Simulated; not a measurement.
# SnO2: single points about a listed cell

Aim: see how energy, forces, stress and gap of SnO2 answer to further strains and shifts, swapped elements, distortions that keep the symmetry. Nothing is relaxed unless a step says so.

Computed with an electronic-structure code (DFT PBE, scalar-relativistic, plane waves, PAW, unless a step's input says otherwise).

### Step 1. The system as given

Symmetry: R-3m, No. 166, trigonal system. The conventional cell has a = 3.234 Å, b = 3.234 Å, c = 14.402 Å, α = 90.00°, β = 90.00°, γ = 120.00°. Sn (site symmetry -3m) has 6 O at 2.13 Å as nearest neighbours. Around O (site symmetry 3m) lie 3 Sn at 2.13 Å.

Coordinates:

```
CELL_PARAMETERS angstrom
1.61709 0.93363 4.80059
-1.61709 0.93363 4.80059
0.00000 -1.86726 4.80059
ATOMIC_POSITIONS crystal
Sn 0.50000 0.50000 0.50000
O 0.23717 0.23717 0.23717
O 0.76283 0.76283 0.76283
```

The structure comes from the Materials Project (structure only).

### Step 2. One element swapped, cell strained: O → Te, first probe

What differs from the listed cell: Te takes all sites of O, and lengths are scaled by 1.319 as a first guess of the size; strain xx, yy, zz, yz, xz, xy = +4.8, +4.8, +3.3, +0.0, +0.0, +0.0 %; atoms moved by 0.06 Å root mean square, at most 0.07 Å.

input.yaml reads:

```yaml
crystal:
  lattice:
    - [2.2344662489, 1.2900696903, 6.5383942742]
    - [-2.2344662489, 1.2900696903, 6.5383942742]
    - [0.0, -2.5801393806, 6.5383942742]
  atoms:
    - { symbol: Sn, position: [0.5, 0.5, 0.5] }
    - { symbol: Te, position: [0.2320675263, 0.2320675263, 0.2320675263] }
    - { symbol: Te, position: [0.7679324737, 0.7679324737, 0.7679324737] }
basis:
  ecutwfc: 420
kpoints:
  mp_grid: { grid: [6, 6, 6] }
hamiltonian:
  xc: pbe
scf:
  occupations: { method: gaussian, width: 0.1 }
output:
  forces: true
  stress: true
  eigenvalues: true
```

Launch:

```bash
> dft run input.yaml --threads 1 --pin off --max-ram 1331MiB --backend cpu --events-out ev --progress --plain --runs-dir out
```

Output, shortened:

```text
[...]
SCF converged after 6 iterations
Free energy (F): -19983.505413 eV
[...]
E sigma→0 (E₀):  -19983.503086 eV
Entropy (-TS):   -0.004654 eV (-1.551 meV/atom)
Fermi energy:    6.744383 eV
[...]
--- Forces (eV/Å), atoms counted from 1 ---
  atom   1  Sn     0.00000000     0.00000000     0.00000000
  atom   2  Te     0.00000000    -0.00000000     1.71711014
  atom   3  Te     0.00000000     0.00000000    -1.71711014
[...]
--- Stress (GPa, compression-positive) ---
        4.784088       0.000000       0.000000
       -0.000000       4.784088      -0.000000
        0.000000      -0.000000       5.527412
  P = ⅓ Tr σ = 5.0319 GPa (50.319 kbar)
--- Band table (eV; the first three rows and the last of 32) ---
[...]
```

Run time: 11 s. Hardware: 1 thread of an x86-64 CPU, shared host; peak memory 0.42 GiB.

### Step 3. Substitution of an element, cell strained: O → Te

Edit input.yaml of step 2 so:

```diff
@@ -12,3 +12,3 @@
 kpoints:
-  mp_grid: { grid: [6, 6, 6] }
+  mp_grid: { grid: [12, 12, 12] }
 hamiltonian:
```

Launch:

```bash
> dft run input.yaml --threads 1 --pin off --max-ram 1331MiB --backend cpu --events-out ev --progress --plain --runs-dir out
```

Output, shortened:

```text
Warning: RAYON_NUM_THREADS=1 ignored (pool sized by the plan → 1); use --threads N
[...]
Pseudopotentials: kind: paw
Pseudopotential: Sn, paw, valence charge 14, recommended cutoff 420 eV (normal), Sn.paw
Pseudopotential: Te, paw, valence charge 16, recommended cutoff 420 eV (normal), Te.paw
Functional definition: PBE
[...]
Crystal: 3 atoms, lattice volume = 113.086 Å³
Basis set: ecut = 420 eV, 2211 PW (Γ), FFT grids on a1−a3, a2−a3, a3, exchange–correlation on 60×60×96 points (8 copies of the dense FFT grid, shifted against one another)
Bands: 28, of which v1, the nominal top of the filled ones, is band 23 counted from 1 (22 counted from 0)
Symmetry: 12 space group operations
Space group: R-3m (ITA 166), of the structure as read, at distance tolerance 4.8e-5 Å
k-points: 189 of 1728
[...]
SCF iter   1: F=—  HF=-19983.517831 eV  |F-HF|=—  |Δ(HF+E_count)|=         —  Δρ=1.95e-3  dr2=4.06e-3  ethr=1.77e-3  ⟨swp⟩=7.0  Hψ=24922  notcnv=0
[...]
SCF iter   6: F=-19983.516740 eV  HF=-19983.516740 eV  |F-HF|=7.54e-9  |Δ(HF+E_count)|=   3.24e-7  Δρ=4.44e-6  dr2=3.04e-8  ethr=2.17e-10  ⟨swp⟩=9.2  Hψ=23923  notcnv=0
[...]
SCF converged after 6 iterations
Free energy (F): -19983.516740 eV
[...]
E sigma→0 (E₀):  -19983.514682 eV
Entropy (-TS):   -0.004117 eV (-1.372 meV/atom)
Fermi energy:    6.728278 eV
[...]
--- Forces (eV/Å), atoms counted from 1 ---
  atom   1  Sn     0.00000000    -0.00000000     0.00000000
  atom   2  Te    -0.00000000    -0.00000000     1.70681816
  atom   3  Te     0.00000000     0.00000000    -1.70681816
[...]
--- Stress (GPa, compression-positive) ---
        4.906658       0.000000       0.000000
        0.000000       4.906658      -0.000000
        0.000000      -0.000000       5.370436
  P = ⅓ Tr σ = 5.0613 GPa (50.613 kbar)
--- Band table (eV; the first three rows and the last of 189) ---
[...]
```

It took 58 s on 1 thread of an x86-64 CPU, shared host; peak memory 0.69 GiB.

### Step 4. A distortion that keeps the symmetry

The change: strain xx, yy, zz, yz, xz, xy = -0.3, -0.3, +5.7, +0.0, +0.0, +0.0 %; atoms moved by 0.15 Å root mean square, at most 0.18 Å.

input.yaml reads:

```yaml
crystal:
  lattice:
    - [1.612225625, 0.9308188986, 5.0741783554]
    - [-1.612225625, 0.9308188986, 5.0741783554]
    - [0.0, -1.8616377973, 5.0741783554]
  atoms:
    - { symbol: Sn, position: [0.5, 0.5, 0.5] }
    - { symbol: O, position: [0.2499261843, 0.2499261843, 0.2499261843] }
    - { symbol: O, position: [0.7500738157, 0.7500738157, 0.7500738157] }
basis:
  ecutwfc: 420
kpoints:
  mp_grid: { grid: [12, 12, 12] }
hamiltonian:
  xc: pbe
scf:
  occupations: { method: gaussian, width: 0.02 }
output:
  forces: true
  stress: true
  eigenvalues: true
```

Launch:

```bash
> dft run input.yaml --threads 1 --pin off --max-ram 1331MiB --backend cpu --events-out ev --progress --plain --runs-dir out
```

Output, shortened:

```text
Warning: RAYON_NUM_THREADS=1 ignored (pool sized by the plan → 1); use --threads N
[...]
[... 2 set-up lines as earlier in the session ...]
Pseudopotential: O, paw, valence charge 6, recommended cutoff 420 eV (normal), O.paw
[... 1 set-up line as earlier in the session ...]
[...]
Crystal: 3 atoms, lattice volume = 45.689 Å³
Basis set: ecut = 420 eV, 899 PW (Γ), FFT grids on a1−a3, a2−a3, a3, exchange–correlation on 48×48×80 points (8 copies of the dense FFT grid, shifted against one another)
Bands: 17, of which v1, the nominal top of the filled ones, is band 13 counted from 1 (12 counted from 0)
[... 1 set-up line as earlier in the session ...]
Space group: R-3m (ITA 166), of the structure as read, at distance tolerance 3.6e-5 Å
k-points: 189 of 1728
[...]
SCF iter   1: F=—  HF=-7157.749640 eV  |F-HF|=—  |Δ(HF+E_count)|=         —  Δρ=2.39e-3  dr2=2.12e-3  ethr=1.77e-3  ⟨swp⟩=6.2  Hψ=17591  notcnv=0
[...]
SCF iter   6: F=-7157.749642 eV  HF=-7157.749642 eV  |F-HF|=4.40e-8  |Δ(HF+E_count)|=   1.40e-7  Δρ=1.19e-5  dr2=4.72e-8  ethr=3.85e-10  ⟨swp⟩=3.8  Hψ=14874  notcnv=0
[...]
SCF converged after 6 iterations
Free energy (F): -7157.749642 eV
[...]
E sigma→0 (E₀):  -7157.749642 eV
Fermi energy:    6.114039 eV
[...]
--- Forces (eV/Å), atoms counted from 1 ---
  atom   1  Sn    -0.00000000     0.00000000     0.00000000
  atom   2  O      0.00000000     0.00000000    -2.90515380
  atom   3  O      0.00000000    -0.00000000     2.90515380
[...]
--- Stress (GPa, compression-positive) ---
       -9.049815       0.000000      -0.000000
        0.000000      -9.049815       0.000000
        0.000000       0.000000     -24.501462
  P = ⅓ Tr σ = -14.2004 GPa (-142.004 kbar)
--- Band table (eV; the first three rows and the last of 189) ---
  k-point 0: bands = ["-14.6330", "-14.6330", "-14.6018", "-14.4408", "-14.4408", "-11.8063", "-10.5515", "0.2170", "4.7775", "4.7775", "4.9958", "4.9958", "5.3123", "6.8719", "10.8604", "16.1582", "16.1582"]
[...]
```

Wall time 16 s (1 thread of an x86-64 CPU, shared host); peak memory 0.42 GiB.

### Step 5. A distortion that keeps the symmetry

What differs from the listed cell: strain xx, yy, zz, yz, xz, xy = -1.2, -1.2, -7.2, +0.0, +0.0, +0.0 %; atoms moved by 0.10 Å root mean square, at most 0.12 Å.

input.yaml reads:

```yaml
crystal:
  lattice:
    - [1.5981569153, 0.9226963253, 4.4563420898]
    - [-1.5981569153, 0.9226963253, 4.4563420898]
    - [0.0, -1.8453926506, 4.4563420898]
  atoms:
    - { symbol: Sn, position: [0.5, 0.5, 0.5] }
    - { symbol: O, position: [0.2286658772, 0.2286658772, 0.2286658772] }
    - { symbol: O, position: [0.7713341228, 0.7713341228, 0.7713341228] }
basis:
  ecutwfc: 420
kpoints:
  mp_grid: { grid: [12, 12, 12] }
hamiltonian:
  xc: pbe
scf:
  occupations: { method: gaussian, width: 0.02 }
output:
  forces: true
  stress: true
  eigenvalues: true
```

Launch:

```bash
> dft run input.yaml --threads 1 --pin off --max-ram 1331MiB --backend cpu --events-out ev --progress --plain --runs-dir out
```

Output, shortened:

```text
Warning: RAYON_NUM_THREADS=1 ignored (pool sized by the plan → 1); use --threads N
[...]
[... 4 set-up lines as earlier in the session ...]
[...]
Crystal: 3 atoms, lattice volume = 39.428 Å³
Basis set: ecut = 420 eV, 777 PW (Γ), FFT grids on a1−a3, a2−a3, a3, exchange–correlation on 48×48×72 points (8 copies of the dense FFT grid, shifted against one another)
Bands: 17, of which v1, the nominal top of the filled ones, is band 13 counted from 1 (12 counted from 0)
[... 1 set-up line as earlier in the session ...]
Space group: R-3m (ITA 166), of the structure as read, at distance tolerance 3.4e-5 Å
k-points: 189 of 1728
[...]
SCF iter   1: F=—  HF=-7157.963668 eV  |F-HF|=—  |Δ(HF+E_count)|=         —  Δρ=2.11e-3  dr2=1.11e-3  ethr=1.77e-3  ⟨swp⟩=6.1  Hψ=17154  notcnv=0
[...]
SCF iter   6: F=-7157.963975 eV  HF=-7157.963975 eV  |F-HF|=1.76e-10  |Δ(HF+E_count)|=   1.92e-7  Δρ=2.20e-6  dr2=1.68e-9  ethr=2.89e-10  ⟨swp⟩=3.3  Hψ=13277  notcnv=0
[...]
SCF converged after 6 iterations
Free energy (F): -7157.963975 eV
[...]
E sigma→0 (E₀):  -7157.963975 eV
Fermi energy:    8.788337 eV
[...]
--- Forces (eV/Å), atoms counted from 1 ---
  atom   1  Sn    -0.00000000     0.00000000     0.00000000
  atom   2  O      0.00000000    -0.00000000     2.97190488
  atom   3  O      0.00000000     0.00000000    -2.97190488
[...]
--- Stress (GPa, compression-positive) ---
       27.419362       0.000000       0.000000
        0.000000      27.419362      -0.000000
        0.000000      -0.000000      20.013546
  P = ⅓ Tr σ = 24.9508 GPa (249.508 kbar)
--- Band table (eV; the first three rows and the last of 189) ---
  k-point 0: bands = ["-12.9360", "-12.1610", "-12.1610", "-11.8404", "-11.8404", "-10.7459", "-8.6193", "4.3360", "5.8839", "5.8839", "6.2971", "6.2971", "6.9693", "10.0106", "14.0548", "19.1674", "19.1674"]
[...]
```

It took 13 s on 1 thread of an x86-64 CPU, shared host; peak memory 0.41 GiB.

### Step 6. A distortion that keeps the symmetry

Against the listed cell: strain xx, yy, zz, yz, xz, xy = -4.0, -4.0, +5.0, +0.0, +0.0, +0.0 %; atoms moved by 0.06 Å root mean square, at most 0.07 Å.

input.yaml reads:

```yaml
crystal:
  lattice:
    - [1.5520050789, 0.8960505501, 5.0394220651]
    - [-1.5520050789, 0.8960505501, 5.0394220651]
    - [0.0, -1.7921011003, 5.0394220651]
  atoms:
    - { symbol: Sn, position: [0.5, 0.5, 0.5] }
    - { symbol: O, position: [0.2422724737, 0.2422724737, 0.2422724737] }
    - { symbol: O, position: [0.7577275263, 0.7577275263, 0.7577275263] }
basis:
  ecutwfc: 420
kpoints:
  mp_grid: { grid: [12, 12, 12] }
hamiltonian:
  xc: pbe
scf:
  occupations: { method: gaussian, width: 0.02 }
output:
  forces: true
  stress: true
  eigenvalues: true
```

Launch:

```bash
> dft run input.yaml --threads 1 --pin off --max-ram 1331MiB --backend cpu --events-out ev --progress --plain --runs-dir out
```

Output, shortened:

```text
Warning: RAYON_NUM_THREADS=1 ignored (pool sized by the plan → 1); use --threads N
[...]
[... 4 set-up lines as earlier in the session ...]
[...]
Crystal: 3 atoms, lattice volume = 42.049 Å³
Basis set: ecut = 420 eV, 821 PW (Γ), FFT grids on a1−a3, a2−a3, a3, exchange–correlation on 48×48×72 points (8 copies of the dense FFT grid, shifted against one another)
Bands: 17, of which v1, the nominal top of the filled ones, is band 13 counted from 1 (12 counted from 0)
[... 1 set-up line as earlier in the session ...]
Space group: R-3m (ITA 166), of the structure as read, at distance tolerance 3.5e-5 Å
k-points: 189 of 1728
[...]
the search or the solves at the SCF's close seem to have found levels that the self-consistency loop had missed (the run counts 1). By its estimate they hold under 1e-12 electrons; where the run keeps them, the occupations were computed again with them
[...]
SCF converged after 7 iterations
Free energy (F): -7158.292542 eV
[...]
E sigma→0 (E₀):  -7158.292542 eV
Fermi energy:    7.463184 eV
[...]
--- Forces (eV/Å), atoms counted from 1 ---
  atom   1  Sn     0.00000000     0.00000000    -0.00000000
  atom   2  O     -0.00000000     0.00000000    -1.12669186
  atom   3  O      0.00000000    -0.00000000     1.12669186
[...]
--- Stress (GPa, compression-positive) ---
        9.537172       0.000000       0.000000
        0.000000       9.537172       0.000000
        0.000000       0.000000      -8.832579
  P = ⅓ Tr σ = 3.4139 GPa (34.139 kbar)
--- Band table (eV; the first three rows and the last of 189) ---
  k-point 0: bands = ["-13.5547", "-13.4903", "-13.4903", "-13.2100", "-13.2100", "-11.7239", "-10.0696", "1.6359", "5.3879", "5.3879", "5.8316", "5.8316", "6.1042", "8.6868", "12.3443", "18.3835", "18.3835"]
[...]
```

Wall time 21 s (1 thread of an x86-64 CPU, shared host); peak memory 0.42 GiB.

### Step 7. A distortion that keeps the symmetry

Against the listed cell: strain xx, yy, zz, yz, xz, xy = +3.0, +3.0, -6.0, +0.0, +0.0, +0.0 %; atoms moved by 0.10 Å root mean square, at most 0.12 Å.

input.yaml reads:

```yaml
crystal:
  lattice:
    - [1.6656382093, 0.9616566686, 4.5126530408]
    - [-1.6656382093, 0.9616566686, 4.5126530408]
    - [0.0, -1.9233133371, 4.5126530408]
  atoms:
    - { symbol: Sn, position: [0.5, 0.5, 0.5] }
    - { symbol: O, position: [0.2456741228, 0.2456741228, 0.2456741228] }
    - { symbol: O, position: [0.7543258772, 0.7543258772, 0.7543258772] }
basis:
  ecutwfc: 420
kpoints:
  mp_grid: { grid: [12, 12, 12] }
hamiltonian:
  xc: pbe
scf:
  occupations: { method: gaussian, width: 0.02 }
output:
  forces: true
  stress: true
  eigenvalues: true
  populations: true
```

Launch:

```bash
> dft run input.yaml --threads 1 --pin off --max-ram 1331MiB --backend cpu --events-out ev --progress --plain --runs-dir out
```

Output, shortened:

```text
Warning: RAYON_NUM_THREADS=1 ignored (pool sized by the plan → 1); use --threads N
[...]
[... 4 set-up lines as earlier in the session ...]
[...]
Crystal: 3 atoms, lattice volume = 43.369 Å³
Basis set: ecut = 420 eV, 855 PW (Γ), FFT grids on a1−a3, a2−a3, a3, exchange–correlation on 48×48×72 points (8 copies of the dense FFT grid, shifted against one another)
Bands: 17, of which v1, the nominal top of the filled ones, is band 13 counted from 1 (12 counted from 0)
[... 2 set-up lines as earlier in the session ...]
k-points: 189 of 1728
[...]
SCF converged after 7 iterations
Free energy (F): -7158.326742 eV
[...]
E sigma→0 (E₀):  -7158.326742 eV
Fermi energy:    7.025728 eV
[...]
--- Forces (eV/Å), atoms counted from 1 ---
  atom   1  Sn    -0.00000000     0.00000000     0.00000000
  atom   2  O      0.00000000    -0.00000000    -1.28229958
  atom   3  O      0.00000000     0.00000000     1.28229958
[...]
--- Stress (GPa, compression-positive) ---
      -13.553422       0.000000       0.000000
        0.000000     -13.553422       0.000000
        0.000000       0.000000      -8.943843
  P = ⅓ Tr σ = -12.0169 GPa (-120.169 kbar)
--- Band table (eV; the first three rows and the last of 189) ---
  k-point 0: bands = ["-13.7405", "-13.6372", "-13.6372", "-13.5312", "-13.5312", "-11.2090", "-9.5383", "2.1515", "5.2321", "5.2321", "5.3989", "5.3989", "6.5479", "7.5035", "11.5440", "16.3966", "16.3966"]
[...]
--- Löwdin populations: 3 sites ---
  site symbol       q [e]
     0     Sn     12.4227
     1      O      6.7248
     2      O      6.7248
  spilling = 0.004914 (of n_electrons = 26.000000)
```

It took 20 s on 1 thread of an x86-64 CPU, shared host; peak memory 0.41 GiB.

By site:

| atom | Löwdin electrons |
| --- | --- |
| Sn1 | 12.42 |
| O2 | 6.72 |
| O3 | 6.72 |

### Step 8. A change within the space group

Against the listed cell: strain xx, yy, zz, yz, xz, xy = +7.8, +7.8, -1.2, +0.0, +0.0, +0.0 %; atoms moved by 0.10 Å root mean square, at most 0.12 Å.

input.yaml reads:

```yaml
crystal:
  lattice:
    - [1.7426118397, 1.0060974148, 4.7411612478]
    - [-1.7426118397, 1.0060974148, 4.7411612478]
    - [0.0, -2.0121948295, 4.7411612478]
  atoms:
    - { symbol: Sn, position: [0.5, 0.5, 0.5] }
    - { symbol: O, position: [0.2286658772, 0.2286658772, 0.2286658772] }
    - { symbol: O, position: [0.7713341228, 0.7713341228, 0.7713341228] }
basis:
  ecutwfc: 420
kpoints:
  mp_grid: { grid: [12, 12, 12] }
hamiltonian:
  xc: pbe
scf:
  occupations: { method: gaussian, width: 0.02 }
output:
  forces: true
  stress: true
  eigenvalues: true
  populations: true
```

Launch:

```bash
> dft run input.yaml --threads 1 --pin off --max-ram 1331MiB --backend cpu --events-out ev --progress --plain --runs-dir out
```

Output, shortened:

```text
Warning: RAYON_NUM_THREADS=1 ignored (pool sized by the plan → 1); use --threads N
[...]
[... 4 set-up lines as earlier in the session ...]
[...]
Crystal: 3 atoms, lattice volume = 49.874 Å³
Basis set: ecut = 420 eV, 981 PW (Γ), FFT grids on a1−a3, a2−a3, a3, exchange–correlation on 48×48×72 points (8 copies of the dense FFT grid, shifted against one another)
Bands: 17, of which v1, the nominal top of the filled ones, is band 13 counted from 1 (12 counted from 0)
[... 1 set-up line as earlier in the session ...]
Space group: R-3m (ITA 166), of the structure as read, at distance tolerance 3.7e-5 Å
k-points: 189 of 1728
[...]
SCF converged after 6 iterations
Free energy (F): -7158.079979 eV
[...]
E sigma→0 (E₀):  -7158.079979 eV
Fermi energy:    5.094165 eV
[...]
--- Forces (eV/Å), atoms counted from 1 ---
  atom   1  Sn    -0.00000000     0.00000000    -0.00000000
  atom   2  O     -0.00000000     0.00000000     0.19563977
  atom   3  O      0.00000000    -0.00000000    -0.19563977
[...]
--- Stress (GPa, compression-positive) ---
      -17.791222       0.000000       0.000000
        0.000000     -17.791222       0.000000
        0.000000       0.000000      -0.091752
  P = ⅓ Tr σ = -11.8914 GPa (-118.914 kbar)
--- Band table (eV; the first three rows and the last of 189) ---
  k-point 0: bands = ["-15.5553", "-15.3319", "-15.3319", "-15.2491", "-15.2491", "-12.6918", "-10.9263", "1.6009", "3.3166", "3.3166", "3.4180", "3.4180", "4.4773", "5.4404", "9.8921", "14.1719", "14.1719"]
[...]
--- Löwdin populations: 3 sites ---
  site symbol       q [e]
     0     Sn     12.3832
     1      O      6.7455
     2      O      6.7455
  spilling = 0.004840 (of n_electrons = 26.000000)
```

It took 21 s on 1 thread of an x86-64 CPU, shared host; peak memory 0.42 GiB.

By site:

| atom | Löwdin electrons |
| --- | --- |
| Sn1 | 12.38 |
| O2 | 6.75 |
| O3 | 6.75 |

### Step 9. All points side by side

| step | case | energy (meV/atom) | pressure (GPa) | largest force (eV/Å) | gap on the mesh (eV) |
| --- | --- | --- | --- | --- | --- |
| 3 | substitution of an element, cell strained: O → Te | n/a | 5.1 | 1.71 | 0.00 |
| 4 | a distortion that keeps the symmetry | +0.0 | -14.2 | 2.91 | 1.52 |
| 5 | a distortion that keeps the symmetry | -71.4 | 25.0 | 2.97 | 2.44 |
| 6 | a distortion that keeps the symmetry | -181.0 | 3.4 | 1.13 | 2.45 |
| 7 | a distortion that keeps the symmetry | -192.4 | -12.0 | 1.28 | 0.96 |
| 8 | a change within the space group | -110.1 | -11.9 | 0.20 | 0.69 |

Energies are counted from step 4, with the smearing taken to zero. Other atoms or functionals have another zero of energy (n/a). A gap of 0.00 means none on the mesh at this level.

Among the distorted cells of the listed formula and level the largest force, 2.97 eV/Å, comes in step 5, shared by 2 atoms. Among the distorted cells of the listed formula and level the gap runs from 0.69 eV to 2.45 eV. These runs have no spin-orbit coupling; with Te it would split and shift bands.

The gaps are Kohn-Sham values of a semilocal functional, not quasiparticle or optical gaps. 
